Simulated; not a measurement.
# C₄H₉F₃NNb: single points with varied inputs, part 2 of 2

Gaussian basis; the settings change from run to run.

## 7. SVWN5/def2-mTZVP

Set apart from the defaults: relativity set to none.

in.yaml reads:

```yaml
crystal:
  periodic: [false, false, false]
  atoms:
    - {symbol: C, position_ang: [-0.448622, -0.907050, -1.419059]}
    - {symbol: C, position_ang: [-0.053540, -0.486949, -0.005235]}
    - {symbol: C, position_ang: [1.278719, -1.121460, 0.387079]}
    - {symbol: C, position_ang: [-1.143479, -0.875895, 0.990858]}
    - {symbol: N, position_ang: [0.097773, 0.943546, 0.019846]}
    - {symbol: Nb, position_ang: [0.279291, 2.663228, 0.048556]}
    - {symbol: F, position_ang: [2.055538, 3.013162, 0.530620]}
    - {symbol: F, position_ang: [-0.933703, 3.315523, 1.318610]}
    - {symbol: F, position_ang: [-0.113277, 3.278708, -1.676814]}
    - {symbol: H, position_ang: [-0.571519, -1.991580, -1.468658]}
    - {symbol: H, position_ang: [0.319521, -0.612104, -2.136406]}
    - {symbol: H, position_ang: [-1.390194, -0.437813, -1.710372]}
    - {symbol: H, position_ang: [1.573900, -0.806447, 1.389702]}
    - {symbol: H, position_ang: [2.064563, -0.827935, -0.311418]}
    - {symbol: H, position_ang: [1.194189, -2.210730, 0.376492]}
    - {symbol: H, position_ang: [-1.280850, -1.959818, 0.993842]}
    - {symbol: H, position_ang: [-0.873442, -0.557905, 1.999606]}
    - {symbol: H, position_ang: [-2.092565, -0.406982, 0.724452]}
basis:
  gaussian: {orbitals: def2-mTZVP}
hamiltonian: {xc: {name: SVWN5}, pseudopotentials: {relativity: none}}
output: {forces: true}
```

Command:

```
> dft run in.yaml --threads 4 --pin off --events-out ev --progress --plain --max-ram 41984MiB --backend cpu
```

Log:

```text
Functional definition: SVWN5
  name "SVWN5"
  cite "Dirac, Proc. Camb. Phil. Soc. 26, 376 (1930) doi:10.1017/S0305004100016108"
  cite "Slater, Phys. Rev. 81, 385 (1951) doi:10.1103/PhysRev.81.385"
  cite "Vosko, Wilk & Nusair, Can. J. Phys. 58, 1200 (1980) doi:10.1139/p80-159"
  exchange = slater_x
  correlation = vwn5_c
2004 factors; their error is unknown
mean field evaluation 1: about -15355.1671 eV, gradient 1.3e2 eV
mean field evaluation 2: about -14767.1354 eV, gradient 4.4e2 eV
mean field evaluation 4: about -15382.0224 eV, gradient 7.1e1 eV
mean field evaluation 8: about -15391.6826 eV, gradient 7.1e-1 eV
mean field evaluation 16: about -15391.6089 eV, gradient 3.6e-3 eV
mean field -15391.60891560 eV, -565.6311948411 hartree, gradient 1.1e-5 eV, S^2 0.000000; 0 other end points of the search recorded, 0 dependent functions left out
the calculation of the forces begins
reference -15391.60898771 eV, -565.6311974912 hartree; 40, 40 occupied and 172, 172 virtual orbitals, 2004 factors
Total energy: -15391.60898771 eV, -565.6311974912 hartree
Atom 0 at    -0.448622    -0.907050    -1.419059 Å, force     0.152075     0.171512     0.540122 eV/Å
Atom 1 at    -0.053540    -0.486949    -0.005235 Å, force     0.003372     0.029609     0.001020 eV/Å
Atom 2 at     1.278719    -1.121460     0.387079 Å, force    -0.507619     0.253481    -0.149571 eV/Å
Atom 3 at    -1.143479    -0.875895     0.990858 Å, force     0.417309     0.159674    -0.380131 eV/Å
Atom 4 at     0.097773     0.943546     0.019846 Å, force    -0.160788    -1.520421    -0.026551 eV/Å
Atom 5 at     0.279291     2.663228     0.048556 Å, force     0.121865     1.151793     0.019615 eV/Å
Atom 6 at     2.055538     3.013162     0.530620 Å, force     0.294058    -0.018491     0.080905 eV/Å
Atom 7 at    -0.933703     3.315523     1.318610 Å, force    -0.214846     0.033022     0.214872 eV/Å
Atom 8 at    -0.113277     3.278708    -1.676814 Å, force    -0.074978     0.026911    -0.295087 eV/Å
Atom 9 at    -0.571519    -1.991580    -1.468658 Å, force    -0.031272    -0.317185     0.004795 eV/Å
Atom 10 at     0.319521    -0.612104    -2.136406 Å, force     0.234467     0.090243    -0.198469 eV/Å
Atom 11 at    -1.390194    -0.437813    -1.710372 Å, force    -0.277910     0.142612    -0.070713 eV/Å
Atom 12 at     1.573900    -0.806447     1.389702 Å, force     0.072497     0.098849     0.295784 eV/Å
Atom 13 at     2.064563    -0.827935    -0.311418 Å, force     0.219496     0.092534    -0.214087 eV/Å
Atom 14 at     1.194189    -2.210730     0.376492 Å, force    -0.043390    -0.315653    -0.008571 eV/Å
Atom 15 at    -1.280850    -1.959818     0.993842 Å, force    -0.025905    -0.317449    -0.012886 eV/Å
Atom 16 at    -0.873442    -0.557905     1.999606 Å, force     0.093465     0.096878     0.290595 eV/Å
Atom 17 at    -2.092565    -0.406982     0.724452 Å, force    -0.271898     0.142084    -0.091643 eV/Å
Dipole moment:    -0.053158    -0.502626    -0.008737 e Å
```

Run time: 6.5 s. Hardware: 4 threads of AMD EPYC 7R13, shared host.

Largest force 1.529 eV/Å, dipole 2.43 D.

## 8. LC-wPBE/def2-mTZVP

Set apart from the defaults: charge -1, multiplicity 2.

in.yaml: that of step 7 with these lines changed.

```diff
@@ -23,3 +23,4 @@
   gaussian: {orbitals: def2-mTZVP}
-hamiltonian: {xc: {name: SVWN5}, pseudopotentials: {relativity: none}}
-output: {forces: true}
+total_charge: -1
+magnetization: {spin_polarized: true, initial_magnetization: 1}
+hamiltonian: {xc: {name: LC-wPBE}}
```

Launched as before.

Log:

```text
Functional definition: LC-wPBE
  name "LC-wPBE"
  cite "Vydrov & Scuseria, J. Chem. Phys. 125, 234109 (2006) doi:10.1063/1.2409292"
  cite "Heyd & Scuseria, J. Chem. Phys. 120, 7274 (2004) doi:10.1063/1.1668634"
  cite "Ernzerhof & Perdew, J. Chem. Phys. 109, 3313 (1998) doi:10.1063/1.476928"
  cite "Perdew, Burke & Ernzerhof, Phys. Rev. Lett. 77, 3865 (1996) doi:10.1103/PhysRevLett.77.3865"
  parent pbe
  parameter omega = 0.4/bohr
  exchange = pbe_x_sr(omega) + exact_x_lr(omega)
  correlation = pbe_c
2004 factors; their error is unknown
680 factors; integrals over basis functions are off by at most 1.8e-5 eV
mean field evaluation 1: about -15475.5780 eV, gradient 5.6e1 eV
mean field evaluation 2: about -15440.8327 eV, gradient 1.2e2 eV
mean field evaluation 4: about -15488.4522 eV, gradient 7.2e0 eV
mean field evaluation 8: about -15488.7207 eV, gradient 4.6e-1 eV
mean field evaluation 16: about -15488.8085 eV, gradient 5.4e-2 eV
mean field evaluation 32: about -15489.5207 eV, gradient 7.8e-3 eV
mean field evaluation 64: about -15489.5207 eV, gradient 1.0e-2 eV
mean field -15489.52088855 eV, -569.2293934800 hartree, gradient 2.3e-6 eV, S^2 0.752617; 12 other end points of the search recorded, 0 dependent functions left out
reference -15489.52088857 eV, -569.2293934806 hartree; 41, 40 occupied and 171, 172 virtual orbitals, 2004 factors
Total energy: -15489.52088857 eV, -569.2293934806 hartree
```

It took 81 s on 4 threads of AMD EPYC 7R13, shared host; peak memory 1.4 GiB.

⟨S²⟩ 0.753.

## 9. B3LYP5/x2c-TZVPPall

in.yaml: that of step 8 with these lines changed.

```diff
@@ -22,5 +22,3 @@
 basis:
-  gaussian: {orbitals: def2-mTZVP}
-total_charge: -1
-magnetization: {spin_polarized: true, initial_magnetization: 1}
-hamiltonian: {xc: {name: LC-wPBE}}
+  gaussian: {orbitals: x2c-TZVPPall}
+hamiltonian: {xc: {name: B3LYP5}}
```

Command:

```
> dft run in.yaml --threads 4 --pin off --events-out ev --progress --plain --max-ram 41984MiB --backend cuda --devices 0, --max-vram 37GiB
```

Log:

```text
Functional definition: B3LYP5
  name "B3LYP5"
  cite "Stephens, Devlin, Chabalowski & Frisch, J. Phys. Chem. 98, 11623 (1994) doi:10.1021/j100096a001"
  cite "Becke, Phys. Rev. A 38, 3098 (1988) doi:10.1103/PhysRevA.38.3098"
  cite "Lee, Yang & Parr, Phys. Rev. B 37, 785 (1988) doi:10.1103/PhysRevB.37.785"
  cite "Vosko, Wilk & Nusair, Can. J. Phys. 58, 1200 (1980) doi:10.1139/p80-159"
  parameter a0 = 0.2
  parameter ax = 0.72
  parameter ac = 0.81
  exchange = (1 - a0 - ax)*slater_x + ax*b88_x + a0*exact_x
  correlation = (1 - ac)*vwn5_c + ac*lyp_c
2510 factors; their error is unknown
mean field evaluation 1: about -117854.1436 eV, gradient 1.2e2 eV
mean field evaluation 2: about -117372.3261 eV, gradient 4.5e2 eV
mean field evaluation 4: about -117880.5209 eV, gradient 3.9e1 eV
mean field evaluation 8: about -117883.2597 eV, gradient 3.8e-1 eV
mean field evaluation 16: about -117883.4804 eV, gradient 9.0e-3 eV
mean field -117883.48043798 eV, -4332.1380018027 hartree, gradient 5.8e-5 eV, S^2 0.000000; 0 other end points of the search recorded, 0 dependent functions left out
reference -117883.48084002 eV, -4332.1380165776 hartree; 54, 54 occupied and 399, 399 virtual orbitals, 2510 factors
Total energy: -117883.48084002 eV, -4332.1380165776 hartree
Relativity: scalar
```

It took 5.5 s on 1 × H100 (card shared with other runs) with 4 threads of AMD EPYC 7R13, shared host.

## 10. The runs in one table

```tsv
level	charge	multiplicity	geometry	functions	energy (eV)	time
revPBE/x2c-TZVPPall	-1	2	relaxed	453	-117884.399	26 s
wB97X-V/x2c-TZVPPall	-1	2	relaxed	453	-117879.883	59 s
B3LYP5/x2c-TZVPPall	0	1	relaxed	453	-117883.481	7 s
wB97M-V/def2-mTZVP	0	1	relaxed	212	-15490.170	11 s
HSE06/STO-3G	0	1	relaxed	76	-114900.604	3.5 s
SVWN5/def2-mTZVP	0	1	relaxed	212	-15391.609	6.5 s
LC-wPBE/def2-mTZVP	-1	2	relaxed	212	-15489.521	81 s
B3LYP5/x2c-TZVPPall	0	1	relaxed	453	-117883.481	5.5 s
```

## 11. What came out

What follows sums up all 2 parts.

| quantity | value |
| --- | --- |
| runs | 8 |
| quickest | HSE06/STO-3G, 3.5 s |
| slowest | LC-wPBE/def2-mTZVP, 81 s |
| spread of total energies, same state and geometry | 102491.9 eV |
| dipole, same state and geometry | 2.19 to 2.43 D |

LC-wPBE/def2-mTZVP took 23 times as long as HSE06/STO-3G. The jobs differ in tasks and options as well as level. Total energies at one charge and spin differ by 102492 eV between levels, so only differences within one level mean anything. Some of these runs are scalar-relativistic and others not, which shifts the totals of all-electron atoms past neon by several eV an atom and more; core potentials, where a basis has them, take the core out of the total altogether. At the PBE0-D4/def2-TZVP geometry and in the same state, the sound runs without point charges leave forces up to 1.53 eV/Å (SVWN5/def2-mTZVP).
